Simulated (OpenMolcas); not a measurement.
# Ag³⁺ among point charges: CASSCF and CASPT2 levels and susceptibility, part 2 of 2

Aim: the splitting of the states of Ag³⁺ in the field of 5 point charges, its lowest levels with spin-orbit coupling and its magnetic susceptibility.

OpenMolcas 26.06; ANO-RCC-VDZP, DKH2, active space 8 electrons in 5 orbitals (4d), orbitals: per spin and parity. Surroundings: 5 point charges of -1.3 e arranged as a trigonal bipyramid (D3h), 2.08 Å from the ion, with the axial distance 2.246 Å. Earlier steps stand in the parts before.

## Step 6: CASPT2: IPEA 0.25, imaginary shift 0.1 (closed shells correlated: 4s 4p)

File a.inp:

```
>>> COPY JOB001 $Project.JobIph
&CASPT2
Multistate=10 1 2 3 4 5 6 7 8 9 10
NoMult
Frozen=14
IPEA=0.25
Imaginary=0.1
MaxIter=60
WThr=0.0 0.3 0.05
PrWF=0.5
NoMix
>>> COPY JOB002 $Project.JobIph
&CASPT2
Multistate=15 1 2 3 4 5 6 7 8 9 10 11 12 13 14 15
NoMult
Frozen=14
IPEA=0.25
Imaginary=0.1
MaxIter=60
WThr=0.0 0.3 0.05
PrWF=0.5
NoMix
```

Output:

```text
Orbital specifications:
      -----------------------

      Symmetry species                           1
                                                 a
      Frozen orbitals                           14
      Inactive orbitals                          4
      Active orbitals                            5
      Secondary orbitals                        20
      Deleted orbitals                           0
      Number of basis functions                 43
Type of calculation                        SS-CASPT2
      Fock operator                              state-specific
      IPEA shift                                 0.25
      Real shift                                 0.00
      Imaginary shift                            0.10
      The input orbitals will be transformed to quasi-canonical
Reference energy:       -5314.4841286803
      E2 (Non-variational):      -0.2861957474
      Shift correction:          -0.0000967868
      E2 (Variational):          -0.2862925342
      Total energy:           -5314.7704212146
      Residual norm:              0.0000002603
      Reference weight:           0.95164
      Contributions to the CASPT2 correlation energy
      Active & Virtual Only:         -0.1367420454
      One Inactive Excited:          -0.1119011910
      Two Inactive Excited:          -0.0375525110
Reference energy:       -5314.4841286785
      E2 (Non-variational):      -0.2865405791
      Shift correction:          -0.0000971514
      E2 (Variational):          -0.2866377305
      Total energy:           -5314.7707664090
      Residual norm:              0.0000002638
      Reference weight:           0.95152
      Contributions to the CASPT2 correlation energy
      Active & Virtual Only:         -0.1367910560
      One Inactive Excited:          -0.1121786942
      Two Inactive Excited:          -0.0375708289
::    CASPT2 Root  1     Total energy:  -5314.77042121
::    CASPT2 Root  2     Total energy:  -5314.77076641
::    CASPT2 Root  3     Total energy:  -5314.76298245
::    CASPT2 Root  4     Total energy:  -5314.76298252
::    CASPT2 Root  5     Total energy:  -5314.75876801
::    CASPT2 Root  6     Total energy:  -5314.75875615
::    CASPT2 Root  7     Total energy:  -5314.75553803
::    CASPT2 Root  8     Total energy:  -5314.70166971
::    CASPT2 Root  9     Total energy:  -5314.70166994
::    CASPT2 Root 10     Total energy:  -5314.69794931
Orbital specifications:
      -----------------------

      Symmetry species                           1
                                                 a
      Frozen orbitals                           14
      Inactive orbitals                          4
      Active orbitals                            5
      Secondary orbitals                        20
      Deleted orbitals                           0
      Number of basis functions                 43
Type of calculation                        SS-CASPT2
      Fock operator                              state-specific
      IPEA shift                                 0.25
      Real shift                                 0.00
      Imaginary shift                            0.10
      The input orbitals will be transformed to quasi-canonical
Reference energy:       -5314.4208383092
      E2 (Non-variational):      -0.2972860798
      Shift correction:          -0.0001077143
      E2 (Variational):          -0.2973937940
      Total energy:           -5314.7182321032
      Residual norm:              0.0000002712
      Reference weight:           0.94884
      Contributions to the CASPT2 correlation energy
      Active & Virtual Only:         -0.1413824816
      One Inactive Excited:          -0.1128048327
      Two Inactive Excited:          -0.0430987655
Reference energy:       -5314.4179638285
      E2 (Non-variational):      -0.2977506711
      Shift correction:          -0.0001098340
      E2 (Variational):          -0.2978605051
      Total energy:           -5314.7158243336
      Residual norm:              0.0000002597
      Reference weight:           0.94861
      Contributions to the CASPT2 correlation energy
      Active & Virtual Only:         -0.1415823869
      One Inactive Excited:          -0.1128773669
      Two Inactive Excited:          -0.0432909173
::    CASPT2 Root  1     Total energy:  -5314.71823210
::    CASPT2 Root  2     Total energy:  -5314.71582433
::    CASPT2 Root  3     Total energy:  -5314.71577922
::    CASPT2 Root  4     Total energy:  -5314.71053692
::    CASPT2 Root  5     Total energy:  -5314.71053699
::    CASPT2 Root  6     Total energy:  -5314.68126105
::    CASPT2 Root  7     Total energy:  -5314.67924870
::    CASPT2 Root  8     Total energy:  -5314.67924923
::    CASPT2 Root  9     Total energy:  -5314.67475202
::    CASPT2 Root 10     Total energy:  -5314.67473082
::    CASPT2 Root 11     Total energy:  -5314.67364630
::    CASPT2 Root 12     Total energy:  -5314.67386631
::    CASPT2 Root 13     Total energy:  -5314.67283707
::    CASPT2 Root 14     Total energy:  -5314.67279118
::    CASPT2 Root 15     Total energy:  -5314.56000991
```

This run took 4.5 s in all on 1 thread, shared host.

SS-CASPT2: lowest energy less the reference's lowest, -0.2865 hartree; reference weights 0.945 to 0.952.

Spin-free states, with their symmetry labels:

| state | degeneracy | E (cm-1) | free-ion L (%) |
| --- | --- | --- | --- |
| 3E | 2 | 0 | F (100) |
| 3E | 2 | 1670 | F (100) |
| 3A1 | 1 | 2595 | F (100) |
| 3A2 | 1 | 2598 | F (100) |
| 3A2 | 1 | 3304 | F (100) |
| 1A1 | 1 | 11492 | D (93) |
| 1E | 2 | 12025 | D (95) |
| 1E | 2 | 13181 | D (99) |
| 3E | 2 | 15127 | P (100) |
| 3A2 | 1 | 15944 | P (100) |
| 1A1 | 1 | 19606 | G (93) |
| 1E | 2 | 20048 | G (99) |
| 1E | 2 | 21037 | G (100) |
| 1E | 2 | 21253 | G (95) |
| 1A1 | 1 | 21455 | G (100) |
| 1A2 | 1 | 21465 | G (100) |
| 1A1 | 1 | 46218 | S (100) |

With spin-orbit coupling:

```
E (cm-1)  Degeneracy  Label  2S+1               g
       0           1     A2     3                
       0           1     A1     3                
     410           2      E     3  0.00 0.00 4.69
    1360           2      E     3  0.00 0.00 1.81
    2030           1     A1     3                
    2170           2      E     3  0.00 0.00 9.98
    4970           2      E     3  0.00 0.00 5.14
    5160           2      E     3  0.00 0.00 1.30
    5480           1     A2     3                
    5980           1     A2     3                
    5980           1     A1     3                
    7540           1     A1     3                
    7590           2      E     3  0.00 0.00 2.93
    7600           2      E     3  0.00 0.00 2.48
   13990           2      E     3  0.00 0.00 4.56
   14220           2      E     3  0.00 0.00 2.35
   14290           1     A1     3                
   18930           1     A1     3                
   18930           1     A2     3                
   19160           2      E     3  0.00 0.00 5.10
   19270           2      E     3  0.00 0.00 2.58
   19510           1     A1     3                
   20180           2      E     3  0.00 0.00 3.01
   22800           1     A1     1
```

Powder χT (cm³ K/mol): 1.90 at 2 K, 1.91 at 5 K, 1.94 at 10 K, 1.99 at 20 K, 2.14 at 50 K, 2.39 at 100 K, 2.60 at 150 K, 2.77 at 200 K, 2.89 at 250 K, 2.99 at 300 K.

## Step 7: The methods side by side

A. CASSCF
B. SS-CASPT2, IPEA 0.25, imaginary shift 0.1 (closed shells correlated: 4s 4p)

| method | ground state | first state of that spin (cm-1) | first gap with spin-orbit (cm-1) | χT at 300 K |
| --- | --- | --- | --- | --- |
| A | 3E | 3E 2011 | 0.3 | 2.88 |
| B | 3E | 3E 1670 | 0.2 | 2.99 |

## Step 8: Summary of results

The summary covers parts 1 to 2.

```
                                            quantity                                                                        value
                                              method  SS-CASPT2, IPEA 0.25, imaginary shift 0.1 (closed shells correlated: 4s 4p)
                              spin-free ground state                                               3E, 2-fold in its orbital part
first state of the same spin within the active space                                                              3E at 1670 cm⁻¹
                                        lowest level                                                                    1-fold A2
                                          next level                                                                     0.2 cm⁻¹
                                         χT at 300 K                                                               2.99 cm³ K/mol
                           effective moment at 300 K                                                                      4.89 μB
```

Cost by method:

| method | time of its own steps | time with the reference |
| --- | --- | --- |
| A. CASSCF | 9 s | 9 s |
| B. SS-CASPT2, IPEA 0.25, imaginary shift 0.1, +4s 4p | 4.5 s | 14 s |

Times are of one thread on a shared host.

**Reading.** The spin-free ground state (3E) comes to 100 % from free-ion F terms and keeps the highest spin of the shell. χT at 300 K is 2.99, against 1.00 cm³ K/mol for the spin alone, so orbital moment adds to it. CASPT2 does not keep the components of a term degenerate, and the means are used. The field of point charges can differ much from that of real complexes. This is an electrostatic model: the charges have no orbitals.
